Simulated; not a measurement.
# CH₄FNSi: a few dozen steps of dynamics

What does CH₄FNSi do in its first 50 fs with a Langevin thermostat, with the temperature set to 1000 K?

Computed with an electronic-structure code, Gaussian basis. Level: r2SCAN/def2-SVP with D3(BJ) dispersion.

## 1. The geometry

The structure was relaxed beforehand with PBE0-D4 in a triple-zeta def2 set.

SMILES `FC1N[SiH2]1`, 8 atoms, charge 0, spin multiplicity 1.

Atoms are counted from 1 here; the program's logs count them from 0.

Bond lengths: F1–C2 1.380 Å, C2–N3 1.422 Å, C2–Si4 1.850 Å, C2–H5 1.091 Å, N3–Si4 1.705 Å, N3–H6 1.006 Å, Si4–H7 1.483 Å, Si4–H8 1.478 Å. Angles: F1–C2–N3 114.9°, F1–C2–Si4 123.6°, F1–C2–H5 107.9°, N3–C2–Si4 61.2°, N3–C2–H5 118.4°, Si4–C2–H5 123.2°, C2–N3–Si4 71.9°, C2–N3–H6 124.7°, Si4–N3–H6 143.6°, C2–Si4–N3 46.9°, C2–Si4–H7 120.1°, C2–Si4–H8 123.7°, N3–Si4–H7 120.5°, N3–Si4–H8 117.2°, H7–Si4–H8 112.7°.

## 2. The run

File in.yaml:

```yaml
crystal:
  periodic: [false, false, false]
  atoms:
    - {symbol: F, position_ang: [-2.042987, -0.100225, -0.004187]}
    - {symbol: C, position_ang: [-0.772036, 0.433623, -0.064227]}
    - {symbol: N, position_ang: [0.110973, -0.007722, 0.959133]}
    - {symbol: Si, position_ang: [0.726042, -0.542750, -0.538632]}
    - {symbol: H, position_ang: [-0.867534, 1.505493, -0.241328]}
    - {symbol: H, position_ang: [0.337269, 0.518437, 1.786248]}
    - {symbol: H, position_ang: [1.890708, 0.134303, -1.159240]}
    - {symbol: H, position_ang: [0.709867, -1.998359, -0.793567]}
basis:
  gaussian: {orbitals: def2-SVP}
hamiltonian: {xc: {name: r2SCAN}, dispersion: d3bj}
md: {timestep: 1 fs, n_steps: 50, ensemble: nvt_langevin, temperature: 1000, initial_velocities: maxwell_boltzmann, friction: 0.01, seed: 267}
```

Launch:

```
dft run in.yaml --threads 2 --pin off --events-out ev --progress --plain --max-ram 4352MiB
```

The program printed:

```text
Warning: the engine holds no damping parameters fitted to this dispersion correction and functional, so the run takes those fitted to r2scan beside the three-body term, which d3bj leaves out (hamiltonian.dispersion, under Limitations)
Functional definition: r2SCAN
  name "r2SCAN"
  cite "Furness, Kaplan, Ning, Perdew & Sun, J. Phys. Chem. Lett. 11, 8208 (2020) doi:10.1021/acs.jpclett.0c02405"
  cite "Furness, Kaplan, Ning, Perdew & Sun, J. Phys. Chem. Lett. 11, 9248 (2020) doi:10.1021/acs.jpclett.0c03077"
  parent r2scan
  parameter k0 = 0.174
  parameter k1 = 0.065
  parameter a1 = 4.9479
  exchange = r2scan_x(k0 = k0, k1 = k1, a1 = a1)
  correlation = r2scan_c
906 factors; their error is unknown
mean field evaluation 1: about -13169.2201 eV, gradient 5.4e1 eV
mean field evaluation 2: about -13149.1521 eV, gradient 1.0e2 eV
mean field evaluation 4: about -13175.3722 eV, gradient 5.8e0 eV
mean field evaluation 8: about -13175.3644 eV, gradient 2.5e-1 eV
mean field evaluation 16: about -13175.3645 eV, gradient 7.9e-6 eV
mean field -13175.36453658 eV, -484.1857161366 hartree, gradient 8.1e-6 eV, S^2 0.000000; 0 other end points of the search recorded, 0 dependent functions left out
the calculation of the forces begins
reference -13175.36454496 eV, -484.1857164444 hartree; 20, 20 occupied and 60, 60 virtual orbitals, 906 factors
md step     0: t =     0.00 fs  T =   875.0 K  F+E_penalty+E_count = -13175.40027401 eV  E_kin = 0.904820 eV  (28 SCF iters)
these checks for a lower state are left out or cut short: starts, cluster_reference, orbital_swaps, neighbouring_geometries, increment
906 factors; their error is unknown
mean field -13175.33927106 eV, -484.1847876456 hartree, gradient 1.5e-5 eV, S^2 0.000000; 0 other end points of the search recorded, 0 dependent functions left out
the calculation of the forces begins
reference -13175.33927943 eV, -484.1847879535 hartree; 20, 20 occupied and 60, 60 virtual orbitals, 906 factors
md step     1: t =     1.00 fs  T =   821.3 K  F+E_penalty+E_count = -13175.37501058 eV  E_kin = 0.849300 eV  (31 SCF iters, 3 dispersion substeps)
these checks for a lower state are left out or cut short: starts, cluster_reference, orbital_swaps, neighbouring_geometries, increment
906 factors; their error is unknown
mean field -13175.24082875 eV, -484.1811699577 hartree, gradient 1.6e-5 eV, S^2 0.000000; 0 other end points of the search recorded, 0 dependent functions left out
the calculation of the forces begins
reference -13175.24083713 eV, -484.1811702655 hartree; 20, 20 occupied and 60, 60 virtual orbitals, 906 factors
md step     2: t =     2.00 fs  T =   691.8 K  F+E_penalty+E_count = -13175.27658221 eV  E_kin = 0.715375 eV  (31 SCF iters, 3 dispersion substeps)
[... from here on, the SCF cycles and remarks between the steps are left out ...]
md step     3: t =     3.00 fs  T =   714.8 K  F+E_penalty+E_count = -13175.17808888 eV  E_kin = 0.739145 eV  (31 SCF iters, 3 dispersion substeps)
md step     4: t =     4.00 fs  T =   669.9 K  F+E_penalty+E_count = -13175.12211214 eV  E_kin = 0.692696 eV  (31 SCF iters, 3 dispersion substeps)
md step     5: t =     5.00 fs  T =   677.8 K  F+E_penalty+E_count = -13175.09957452 eV  E_kin = 0.700882 eV  (31 SCF iters, 3 dispersion substeps)
md step     6: t =     6.00 fs  T =   644.2 K  F+E_penalty+E_count = -13175.05436931 eV  E_kin = 0.666133 eV  (31 SCF iters, 3 dispersion substeps)
md step     7: t =     7.00 fs  T =   534.2 K  F+E_penalty+E_count = -13174.97783031 eV  E_kin = 0.552370 eV  (31 SCF iters, 3 dispersion substeps)
md step     8: t =     8.00 fs  T =   461.1 K  F+E_penalty+E_count = -13174.90071189 eV  E_kin = 0.476848 eV  (31 SCF iters, 3 dispersion substeps)
md step     9: t =     9.00 fs  T =   415.5 K  F+E_penalty+E_count = -13174.84052080 eV  E_kin = 0.429617 eV  (31 SCF iters, 3 dispersion substeps)
md step    10: t =    10.00 fs  T =   354.7 K  F+E_penalty+E_count = -13174.80676645 eV  E_kin = 0.366801 eV  (31 SCF iters, 3 dispersion substeps)
md step    11: t =    11.00 fs  T =   401.0 K  F+E_penalty+E_count = -13174.80327335 eV  E_kin = 0.414644 eV  (31 SCF iters, 3 dispersion substeps)
md step    12: t =    12.00 fs  T =   468.4 K  F+E_penalty+E_count = -13174.81438164 eV  E_kin = 0.484319 eV  (31 SCF iters, 3 dispersion substeps)
md step    13: t =    13.00 fs  T =   508.8 K  F+E_penalty+E_count = -13174.82827508 eV  E_kin = 0.526102 eV  (31 SCF iters, 3 dispersion substeps)
md step    14: t =    14.00 fs  T =   526.7 K  F+E_penalty+E_count = -13174.83509262 eV  E_kin = 0.544623 eV  (31 SCF iters, 3 dispersion substeps)
md step    15: t =    15.00 fs  T =   563.1 K  F+E_penalty+E_count = -13174.82361940 eV  E_kin = 0.582317 eV  (31 SCF iters, 3 dispersion substeps)
md step    16: t =    16.00 fs  T =   601.0 K  F+E_penalty+E_count = -13174.79791592 eV  E_kin = 0.621440 eV  (31 SCF iters, 3 dispersion substeps)
md step    17: t =    17.00 fs  T =   593.7 K  F+E_penalty+E_count = -13174.78016268 eV  E_kin = 0.613926 eV  (31 SCF iters, 3 dispersion substeps)
md step    18: t =    18.00 fs  T =   604.3 K  F+E_penalty+E_count = -13174.77946610 eV  E_kin = 0.624878 eV  (29 SCF iters, 3 dispersion substeps)
md step    19: t =    19.00 fs  T =   479.2 K  F+E_penalty+E_count = -13174.77319006 eV  E_kin = 0.495501 eV  (31 SCF iters, 3 dispersion substeps)
md step    20: t =    20.00 fs  T =   473.0 K  F+E_penalty+E_count = -13174.74297748 eV  E_kin = 0.489107 eV  (31 SCF iters, 3 dispersion substeps)
md step    21: t =    21.00 fs  T =   389.9 K  F+E_penalty+E_count = -13174.69754621 eV  E_kin = 0.403195 eV  (31 SCF iters, 3 dispersion substeps)
md step    22: t =    22.00 fs  T =   433.5 K  F+E_penalty+E_count = -13174.64812079 eV  E_kin = 0.448227 eV  (31 SCF iters, 3 dispersion substeps)
md step    23: t =    23.00 fs  T =   386.7 K  F+E_penalty+E_count = -13174.61852451 eV  E_kin = 0.399857 eV  (31 SCF iters, 3 dispersion substeps)
md step    24: t =    24.00 fs  T =   385.3 K  F+E_penalty+E_count = -13174.62846313 eV  E_kin = 0.398440 eV  (31 SCF iters, 3 dispersion substeps)
md step    25: t =    25.00 fs  T =   389.9 K  F+E_penalty+E_count = -13174.66482612 eV  E_kin = 0.403153 eV  (30 SCF iters, 3 dispersion substeps)
md step    26: t =    26.00 fs  T =   431.4 K  F+E_penalty+E_count = -13174.72651040 eV  E_kin = 0.446130 eV  (31 SCF iters, 3 dispersion substeps)
md step    27: t =    27.00 fs  T =   470.7 K  F+E_penalty+E_count = -13174.81234314 eV  E_kin = 0.486691 eV  (30 SCF iters, 3 dispersion substeps)
md step    28: t =    28.00 fs  T =   493.1 K  F+E_penalty+E_count = -13174.89818148 eV  E_kin = 0.509921 eV  (31 SCF iters, 3 dispersion substeps)
md step    29: t =    29.00 fs  T =   555.7 K  F+E_penalty+E_count = -13174.96117681 eV  E_kin = 0.574688 eV  (31 SCF iters, 3 dispersion substeps)
md step    30: t =    30.00 fs  T =   565.1 K  F+E_penalty+E_count = -13174.99221658 eV  E_kin = 0.584407 eV  (31 SCF iters, 3 dispersion substeps)
md step    31: t =    31.00 fs  T =   655.8 K  F+E_penalty+E_count = -13175.01403626 eV  E_kin = 0.678150 eV  (30 SCF iters, 3 dispersion substeps)
md step    32: t =    32.00 fs  T =   649.7 K  F+E_penalty+E_count = -13175.04941488 eV  E_kin = 0.671798 eV  (31 SCF iters, 3 dispersion substeps)
md step    33: t =    33.00 fs  T =   643.1 K  F+E_penalty+E_count = -13175.08867693 eV  E_kin = 0.665055 eV  (31 SCF iters, 3 dispersion substeps)
md step    34: t =    34.00 fs  T =   636.5 K  F+E_penalty+E_count = -13175.10324120 eV  E_kin = 0.658159 eV  (31 SCF iters, 3 dispersion substeps)
md step    35: t =    35.00 fs  T =   645.3 K  F+E_penalty+E_count = -13175.07004183 eV  E_kin = 0.667303 eV  (31 SCF iters, 3 dispersion substeps)
md step    36: t =    36.00 fs  T =   537.0 K  F+E_penalty+E_count = -13175.01826598 eV  E_kin = 0.555274 eV  (31 SCF iters, 3 dispersion substeps)
md step    37: t =    37.00 fs  T =   552.3 K  F+E_penalty+E_count = -13175.01193457 eV  E_kin = 0.571169 eV  (29 SCF iters, 3 dispersion substeps)
md step    38: t =    38.00 fs  T =   642.3 K  F+E_penalty+E_count = -13175.05383801 eV  E_kin = 0.664234 eV  (31 SCF iters, 3 dispersion substeps)
md step    39: t =    39.00 fs  T =   655.3 K  F+E_penalty+E_count = -13175.05406740 eV  E_kin = 0.677636 eV  (31 SCF iters, 3 dispersion substeps)
md step    40: t =    40.00 fs  T =   707.5 K  F+E_penalty+E_count = -13175.00914790 eV  E_kin = 0.731658 eV  (31 SCF iters, 3 dispersion substeps)
md step    41: t =    41.00 fs  T =   730.6 K  F+E_penalty+E_count = -13174.97389453 eV  E_kin = 0.755473 eV  (31 SCF iters, 3 dispersion substeps)
md step    42: t =    42.00 fs  T =   679.9 K  F+E_penalty+E_count = -13174.97673421 eV  E_kin = 0.703088 eV  (30 SCF iters, 3 dispersion substeps)
md step    43: t =    43.00 fs  T =   703.7 K  F+E_penalty+E_count = -13175.01210686 eV  E_kin = 0.727688 eV  (31 SCF iters, 3 dispersion substeps)
md step    44: t =    44.00 fs  T =   739.4 K  F+E_penalty+E_count = -13175.03190771 eV  E_kin = 0.764637 eV  (30 SCF iters, 3 dispersion substeps)
md step    45: t =    45.00 fs  T =   689.4 K  F+E_penalty+E_count = -13175.01971019 eV  E_kin = 0.712924 eV  (30 SCF iters, 3 dispersion substeps)
md step    46: t =    46.00 fs  T =   750.5 K  F+E_penalty+E_count = -13175.03630639 eV  E_kin = 0.776032 eV  (31 SCF iters, 3 dispersion substeps)
md step    47: t =    47.00 fs  T =   773.6 K  F+E_penalty+E_count = -13175.06823078 eV  E_kin = 0.799996 eV  (31 SCF iters, 3 dispersion substeps)
md step    48: t =    48.00 fs  T =   820.9 K  F+E_penalty+E_count = -13175.06704593 eV  E_kin = 0.848861 eV  (31 SCF iters, 3 dispersion substeps)
md step    49: t =    49.00 fs  T =   795.6 K  F+E_penalty+E_count = -13175.02588343 eV  E_kin = 0.822685 eV  (31 SCF iters, 3 dispersion substeps)
these checks for a lower state are left out or cut short: starts, cluster_reference, orbital_swaps, neighbouring_geometries, increment
906 factors; their error is unknown
mean field -13174.96623931 eV, -484.1710789819 hartree, gradient 1.6e-5 eV, S^2 0.000000; 0 other end points of the search recorded, 0 dependent functions left out
the calculation of the forces begins
reference -13174.96624785 eV, -484.1710792958 hartree; 20, 20 occupied and 60, 60 virtual orbitals, 906 factors
906 factors; their error is unknown
mean field evaluation 416: about -13175.0337 eV, gradient 5.0e-2 eV
mean field -13174.96623931 eV, -484.1710789818 hartree, gradient 2.4e-5 eV, S^2 0.000000; 1 other end points of the search recorded, 0 dependent functions left out
the calculation of the forces begins
reference -13174.96624785 eV, -484.1710792958 hartree; 20, 20 occupied and 60, 60 virtual orbitals, 906 factors
md step    50: t =    50.00 fs  T =   731.6 K  F+E_penalty+E_count = -13175.00189330 eV  E_kin = 0.756505 eV  (29 SCF iters, 3 dispersion substeps)
Total energy: -13175.00190185 eV, -484.1723895559 hartree
Atom 0 at    -1.907588    -0.136767    -0.089284 Å, force     0.815309     0.267011    -0.166327 eV/Å
Atom 1 at    -0.629602     0.501756    -0.099332 Å, force    -1.757644     0.335598     0.691799 eV/Å
Atom 2 at     0.151725     0.209016     1.026716 Å, force     0.443863     1.091835     4.062136 eV/Å
Atom 3 at     0.906561    -0.498336    -0.240970 Å, force     1.828789    -2.539391    -2.369426 eV/Å
Atom 4 at    -0.848599     1.557898    -0.275120 Å, force     0.167490     0.277141    -0.486915 eV/Å
Atom 5 at     0.333271     0.592532     2.008514 Å, force    -1.053429    -0.463552    -1.903335 eV/Å
Atom 6 at     2.311908    -0.017034    -0.642427 Å, force    -0.772101    -0.197381     0.029243 eV/Å
Atom 7 at     0.709035    -2.043707    -0.467395 Å, force     0.327723     1.228739     0.142824 eV/Å
Dipole moment:     0.479541     0.248426     0.181128 e Å
```

It took 1.8 min on 2 threads of Arm Neoverse V1, shared host.

## 3. The trajectory

One row in 4; energies are counted from the first frame:

| time (fs) | T (K) | potential (meV) | N3–Si4 (Å) |
| --- | --- | --- | --- |
| 0.0 | 875 | 0.0 | 1.705 |
| 4.0 | 670 | 278.2 | 1.796 |
| 8.0 | 461 | 499.6 | 1.868 |
| 12.0 | 468 | 585.9 | 1.910 |
| 16.0 | 601 | 602.4 | 1.930 |
| 20.0 | 473 | 657.3 | 1.920 |
| 24.0 | 385 | 771.8 | 1.905 |
| 28.0 | 493 | 502.1 | 1.872 |
| 32.0 | 650 | 350.9 | 1.830 |
| 36.0 | 537 | 382.0 | 1.778 |
| 40.0 | 708 | 391.1 | 1.713 |
| 44.0 | 739 | 368.4 | 1.664 |
| 48.0 | 821 | 333.2 | 1.638 |

Positions (Å) and forces (eV/Å) at 50.0 fs:

```xyz
8

F    -1.908   -0.137   -0.089    0.815    0.267   -0.166
C    -0.630    0.502   -0.099   -1.758    0.336    0.692
N     0.152    0.209    1.027    0.444    1.092    4.062
Si    0.907   -0.498   -0.241    1.829   -2.539   -2.369
H    -0.849    1.558   -0.275    0.167    0.277   -0.487
H     0.333    0.593    2.009   -1.053   -0.464   -1.903
H     2.312   -0.017   -0.642   -0.772   -0.197    0.029
H     0.709   -2.044   -0.467    0.328    1.229    0.143
```

## 4. Outcome

| quantity | value |
| --- | --- |
| length | 50 steps of 1.0 fs |
| temperature, first and last frame | 875, 732 K |
| temperature, second half | mean 640 K, from 390 to 821 K |
| swing of the potential | 782 meV |
| range of N3–Si4 | 1.635 to 1.930 Å |

What this shows: From 875 K at the start the temperature swings between 355 and 875 K: with 8 atoms it has no steady value yet; starting near a minimum, about half of the kinetic energy flows into the potential. The first value differs from the one set because the log counts other degrees of freedom than the draw of velocities did. N3–Si4 swings most, by 0.30 Å; no bond breaks. A run of 50 fs gives no averages.
